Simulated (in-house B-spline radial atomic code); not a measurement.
**Pu⁵⁹⁺: excited configurations**

Wanted: excitation energies of Pu⁵⁹⁺ as differences of total energies (ΔSCF).

Method: Dirac-Hartree-Fock, average of configuration, Fermi nucleus, basis-set limit. Code: in-house B-spline radial atomic code version 1.

### 1 The system

| Property | Result |
| --- | --- |
| element | plutonium (Z = 94) |
| charge | +59 |
| electrons | 35 |
| configuration | [Ar] 3d10 4s2 4p5 |
| Hamiltonian | Dirac-Coulomb |
| nucleus | Fermi, rms radius 5.895 fm |

The outer shells:

[Ar] 3d10 4s2 4p5
```
[Ar] core
3d [↑↓][↑↓][↑↓][↑↓][↑↓]
4s [↑↓]
4p [↑↓][↑↓][↑ ]
```

The boxes draw the filling by Hund's rule, which heavy ions in jj coupling don't follow; these runs average over all states of the configuration.

Settings of the run:

```ini
Z = 94
electrons = 35.0
configuration = [Ar] 3d10 4s2 4p5
hamiltonian = dirac
method = hf
spin_polarised = False
nucleus = fermi
rms_radius = 5.8948
mass_number = 244
atomic_mass = 244.064204401
speed_of_light = 137.035999084
```

This reference run was done before. Its total energy is -26825.289394 hartree, and its levels are (the highest eight at most):

```csv
orbital,occupation,energy (eV),<r> (bohr)
3s1/2,2,-9291.37,0.1402
3p1/2,2,-8923.09,0.1315
3p3/2,4,-7884.93,0.1490
3d3/2,4,-7323.69,0.1282
3d5/2,6,-7114.96,0.1334
4s1/2,2,-4439.50,0.2810
4p1/2,1.66667,-4268.13,0.2759
4p3/2,3.33333,-3919.18,0.3009
```

### 2 [Ar] 3d9 4s2 4p5 8f1

Changes to the settings of step 1:

```diff
@@ -2,3 +2,3 @@
 electrons = 35.0
-configuration = [Ar] 3d10 4s2 4p5
+configuration = [Ar] 3d9 4s2 4p5 8f1
 hamiltonian = dirac
```

The program writes no log. Results of the run, from its result record (rounded, main fields):

```text
{
  "status": "converged",
  "iterations": 8,
  "energy [hartree]": {"total": -26590.3254512, "kinetic": 33555.3459593, "nuclear": -64266.5356076, "coulomb": 4456.47997295, "exact_exchange": -335.615775812},
  "breit [hartree]": {"gaunt": 42.98028, "retardation": -4.37868, "frequency_dependence": -1.115822},
  "qed [hartree]": {"self_energy": 37.24995, "uehling": -9.599816, "wichmann_kroll": 0.5238922},
  "total_with_corrections [hartree]": -26524.6294248,
  "orbitals [hartree, bohr; first row names the columns]": [
    ["name", "occ", "eps", "<r>"],
    ["1s1/2", 2.0, -4643.081, 0.013227],
    ["2s1/2", 2.0, -989.14487, 0.054573],
    ["2p1/2", 2.0, -958.63808, 0.044108],
    ["2p3/2", 4.0, -801.37208, 0.054503],
    ["3s1/2", 2.0, -346.38072, 0.13971],
    ["3p1/2", 2.0, -332.95719, 0.13104],
    ["3p3/2", 4.0, -294.4753, 0.14831],
    ["3d3/2", 3.6, -274.50576, 0.12749],
    ["3d5/2", 5.4, -266.74126, 0.13257],
    ["4s1/2", 2.0, -166.0625, 0.27907],
    ["4p1/2", 1.6667, -159.82693, 0.27368],
    ["4p3/2", 3.3333, -146.76113, 0.2984],
    ["8f5/2", 0.42857, -29.392961, 1.4301],
    ["8f7/2", 0.57143, -29.295825, 1.4354]
  ],
  "sum_r [bohr^k]": {"-1": 683.8646, "1": 6.193416, "2": 3.361636},
  "energy_minus_base [hartree]": 234.963943,
  "energy_minus_base_with_corrections [hartree]": 234.656647
}
```

It took 0.63 s on 1 thread, shared host.

energy_minus_base is the energy less that of the reference run.

### 3 Run with [Ar] 3d10 4s1 4p5 8f1

Changes to the settings of step 2:

```diff
@@ -2,3 +2,3 @@
 electrons = 35.0
-configuration = [Ar] 3d9 4s2 4p5 8f1
+configuration = [Ar] 3d10 4s1 4p5 8f1
 hamiltonian = dirac
```

Results of the run:

```text
{
  "status": "converged",
  "iterations": 8,
  "energy [hartree]": {"total": -26691.4443404, "kinetic": 33610.7884946, "nuclear": -64501.9187823, "coulomb": 4540.79033744, "exact_exchange": -341.104390099},
  "breit [hartree]": {"gaunt": 43.1478, "retardation": -4.400708, "frequency_dependence": -1.119143},
  "qed [hartree]": {"self_energy": 37.0445, "uehling": -9.545367, "wichmann_kroll": 0.5210857},
  "total_with_corrections [hartree]": -26625.7601216,
  "orbitals [hartree, bohr; first row names the columns]": [
    ["name", "occ", "eps", "<r>"],
    ["1s1/2", 2.0, -4639.7729, 0.013226],
    ["2s1/2", 2.0, -985.58578, 0.054596],
    ["2p1/2", 2.0, -955.14502, 0.044121],
    ["2p3/2", 4.0, -797.91542, 0.054532],
    ["3s1/2", 2.0, -344.1397, 0.1402],
    ["3p1/2", 2.0, -330.74571, 0.13143],
    ["3p3/2", 4.0, -292.51455, 0.14878],
    ["3d3/2", 4.0, -271.99998, 0.12805],
    ["3d5/2", 6.0, -264.30579, 0.13318],
    ["4s1/2", 1.0, -165.39976, 0.27998],
    ["4p1/2", 1.6667, -158.77161, 0.27489],
    ["4p3/2", 3.3333, -145.83837, 0.29984],
    ["8f5/2", 0.42857, -29.333396, 1.4331],
    ["8f7/2", 0.57143, -29.237601, 1.4383]
  ],
  "sum_r [bohr^k]": {"-1": 686.3676, "1": 6.065358, "2": 3.311411},
  "energy_minus_base [hartree]": 133.845053,
  "energy_minus_base_with_corrections [hartree]": 133.525951
}
```

Run time: 0.63 s. Hardware: 1 thread, shared host.

### 4 Run with [Ar] 3d10 4s2 4p4 4f1

Changes to the settings of step 3:

```diff
@@ -2,3 +2,3 @@
 electrons = 35.0
-configuration = [Ar] 3d10 4s1 4p5 8f1
+configuration = [Ar] 3d10 4s2 4p4 4f1
 hamiltonian = dirac
```

Results of the run:

```text
{
  "status": "converged",
  "iterations": 8,
  "energy [hartree]": {"total": -26799.4783651, "kinetic": 33744.3201158, "nuclear": -64842.7492331, "coulomb": 4643.20477327, "exact_exchange": -344.254020979},
  "breit [hartree]": {"gaunt": 43.153, "retardation": -4.400255, "frequency_dependence": -1.105309},
  "qed [hartree]": {"self_energy": 37.19971, "uehling": -9.591116, "wichmann_kroll": 0.5233693},
  "total_with_corrections [hartree]": -26733.6627887,
  "orbitals [hartree, bohr; first row names the columns]": [
    ["name", "occ", "eps", "<r>"],
    ["1s1/2", 2.0, -4636.6867, 0.013226],
    ["2s1/2", 2.0, -982.4894, 0.054588],
    ["2p1/2", 2.0, -951.97842, 0.044121],
    ["2p3/2", 4.0, -794.73889, 0.054532],
    ["3s1/2", 2.0, -341.17268, 0.14017],
    ["3p1/2", 2.0, -327.64033, 0.13153],
    ["3p3/2", 4.0, -289.48182, 0.14897],
    ["3d3/2", 4.0, -268.92288, 0.1282],
    ["3d5/2", 6.0, -261.24339, 0.13335],
    ["4s1/2", 2.0, -162.75037, 0.28122],
    ["4p1/2", 1.3333, -156.66178, 0.27602],
    ["4p3/2", 2.6667, -143.87932, 0.30108],
    ["4f5/2", 0.42857, -122.94417, 0.26321],
    ["4f7/2", 0.57143, -122.16096, 0.26613]
  ],
  "sum_r [bohr^k]": {"-1": 689.9944, "1": 4.892442, "2": 1.063182},
  "energy_minus_base [hartree]": 25.8110288,
  "energy_minus_base_with_corrections [hartree]": 25.6232835
}
```

It took 0.55 s on 1 thread, shared host.

Radial density 4πr²n(r) and radial functions P(r) = rR(r):

```csv
r (bohr),4πr²n,4p3/2,4f7/2
0.00108,28.37,0.0090,0.0000
0.00156,44.45,0.0176,0.0000
0.00224,66.38,0.0335,0.0000
0.00321,93.50,0.0628,0.0000
0.00462,122.1,0.1163,0.0000
0.00663,142.9,0.2076,0.0001
0.00952,146.4,0.3546,0.0005
0.0137,133.9,0.5675,0.0018
0.0196,129.6,0.8124,0.0064
0.0282,156.1,0.9807,0.0224
0.0405,179.6,0.8325,0.0721
0.0582,150.6,0.1328,0.2102
0.0836,138.8,-0.9283,0.5333
0.120,161.9,-1.3365,1.1203
0.172,96.79,-0.0799,1.8259
0.248,46.14,1.8389,2.1040
0.356,22.88,1.9269,1.4679
0.511,2.195,0.6668,0.4998
0.734,0.01871,0.0647,0.0598
1.05,7.117e-06,0.0012,0.0017
```

On the record's full grid the radial density has clear maxima near r = 0.0080, 0.041, 0.12 bohr.

X-ray form factor of the spherical density:

```csv
sinθ/λ (1/Å),f (electrons)
0,35.000
0.1,34.922
0.2,34.689
0.3,34.308
0.4,33.787
0.6,32.377
0.8,30.584
1,28.549
1.4,24.292
1.8,20.415
2.5,15.272
4,8.770
6,5.303
```

### 5 [Ar] 3d9 4s2 4p5 8s1

Changes to the settings of step 4:

```diff
@@ -2,3 +2,3 @@
 electrons = 35.0
-configuration = [Ar] 3d10 4s2 4p4 4f1
+configuration = [Ar] 3d9 4s2 4p5 8s1
 hamiltonian = dirac
```

Results of the run:

```text
{
  "status": "converged",
  "iterations": 8,
  "energy [hartree]": {"total": -26594.3529232, "kinetic": 33563.7193615, "nuclear": -64279.7661139, "coulomb": 4457.34104272, "exact_exchange": -335.647213632},
  "breit [hartree]": {"gaunt": 42.99524, "retardation": -4.38034, "frequency_dependence": -1.115589},
  "qed [hartree]": {"self_energy": 37.26759, "uehling": -9.604407, "wichmann_kroll": 0.5241274},
  "total_with_corrections [hartree]": -26528.6300667,
  "orbitals [hartree, bohr; first row names the columns]": [
    ["name", "occ", "eps", "<r>"],
    ["1s1/2", 2.0, -4643.0059, 0.013227],
    ["2s1/2", 2.0, -989.11657, 0.054573],
    ["2p1/2", 2.0, -958.59648, 0.044109],
    ["2p3/2", 4.0, -801.33857, 0.054504],
    ["3s1/2", 2.0, -346.37145, 0.1397],
    ["3p1/2", 2.0, -332.94172, 0.13104],
    ["3p3/2", 4.0, -294.45984, 0.14831],
    ["3d3/2", 3.6, -274.48924, 0.12749],
    ["3d5/2", 5.4, -266.7252, 0.13257],
    ["4s1/2", 2.0, -166.04586, 0.27904],
    ["4p1/2", 1.6667, -159.80513, 0.27367],
    ["4p3/2", 3.3333, -146.73758, 0.29838],
    ["8s1/2", 1.0, -33.364884, 1.3497]
  ],
  "sum_r [bohr^k]": {"-1": 684.0054, "1": 6.10984, "2": 3.076884},
  "energy_minus_base [hartree]": 230.936471,
  "energy_minus_base_with_corrections [hartree]": 230.656005
}
```

Run time: 0.94 s. Hardware: 1 thread, shared host.

### 6 Configuration [Ar] 3d10 4s1 4p5 6g1

Changes to the settings of step 5:

```diff
@@ -2,3 +2,3 @@
 electrons = 35.0
-configuration = [Ar] 3d9 4s2 4p5 8s1
+configuration = [Ar] 3d10 4s1 4p5 6g1
 hamiltonian = dirac
```

Results of the run:

```text
{
  "status": "converged",
  "iterations": 8,
  "energy [hartree]": {"total": -26713.1237257, "kinetic": 33632.3897877, "nuclear": -64570.3376259, "coulomb": 4565.93900631, "exact_exchange": -341.114893753},
  "breit [hartree]": {"gaunt": 43.14376, "retardation": -4.399757, "frequency_dependence": -1.119088},
  "qed [hartree]": {"self_energy": 37.04432, "uehling": -9.545345, "wichmann_kroll": 0.5210844},
  "total_with_corrections [hartree]": -26647.4426442,
  "orbitals [hartree, bohr; first row names the columns]": [
    ["name", "occ", "eps", "<r>"],
    ["1s1/2", 2.0, -4639.0443, 0.013226],
    ["2s1/2", 2.0, -984.85423, 0.054596],
    ["2p1/2", 2.0, -954.41438, 0.044121],
    ["2p3/2", 4.0, -797.1836, 0.054532],
    ["3s1/2", 2.0, -343.3863, 0.1402],
    ["3p1/2", 2.0, -329.99435, 0.13142],
    ["3p3/2", 4.0, -291.76001, 0.14878],
    ["3d3/2", 4.0, -271.25023, 0.12805],
    ["3d5/2", 6.0, -263.55504, 0.13317],
    ["4s1/2", 1.0, -164.67659, 0.28008],
    ["4p1/2", 1.6667, -158.04768, 0.275],
    ["4p3/2", 3.3333, -145.12768, 0.29998],
    ["6g7/2", 0.44444, -51.012467, 0.71191],
    ["6g9/2", 0.55556, -50.915332, 0.7139]
  ],
  "sum_r [bohr^k]": {"-1": 687.0954, "1": 5.34299, "2": 1.561377},
  "energy_minus_base [hartree]": 112.165668,
  "energy_minus_base_with_corrections [hartree]": 111.843428
}
```

Wall time 0.65 s (1 thread, shared host).

### 7 All configurations in order

| net move | configuration | energy above the reference (eV) | with Breit, QED, recoil (eV) | largest <r> (bohr) |
| --- | --- | --- | --- | --- |
| 4p → 4f | [Ar] 3d10 4s2 4p4 4f1 | 702.35 | 697.25 | 0.301 |
| 4s → 6g | [Ar] 3d10 4s1 4p5 6g1 | 3052.18 | 3043.41 | 0.714 |
| 4s → 8f | [Ar] 3d10 4s1 4p5 8f1 | 3642.11 | 3633.43 | 1.44 |
| 3d → 8s | [Ar] 3d9 4s2 4p5 8s1 | 6284.10 | 6276.47 | 1.35 |
| 3d → 8f | [Ar] 3d9 4s2 4p5 8f1 | 6393.69 | 6385.33 | 1.44 |

Quantum defects of the promoted electron, δ = n − ζ/√(−2ε) with ζ = 60 and ε its orbital energy in hartree:

| promotion | δ |
| --- | --- |
| 4s → 6g | 0.057 |
| 4s → 8f | 0.159 |
| 3d → 8s | 0.655 |
| 3d → 8f | 0.167 |

What this shows: The lowest of them is 4p → 4f at 702.35 eV and the highest 3d → 8f at 6393.69 eV. 2 of them lie more than 2 % above the ionisation threshold that Koopmans' theorem gives (3919.18 eV), where such states can decay by emitting an electron. Of those tabulated, the defect is largest for 8s (0.66) and least for 6g (0.06). These are averages over configurations, without correlation, not spectroscopic levels.
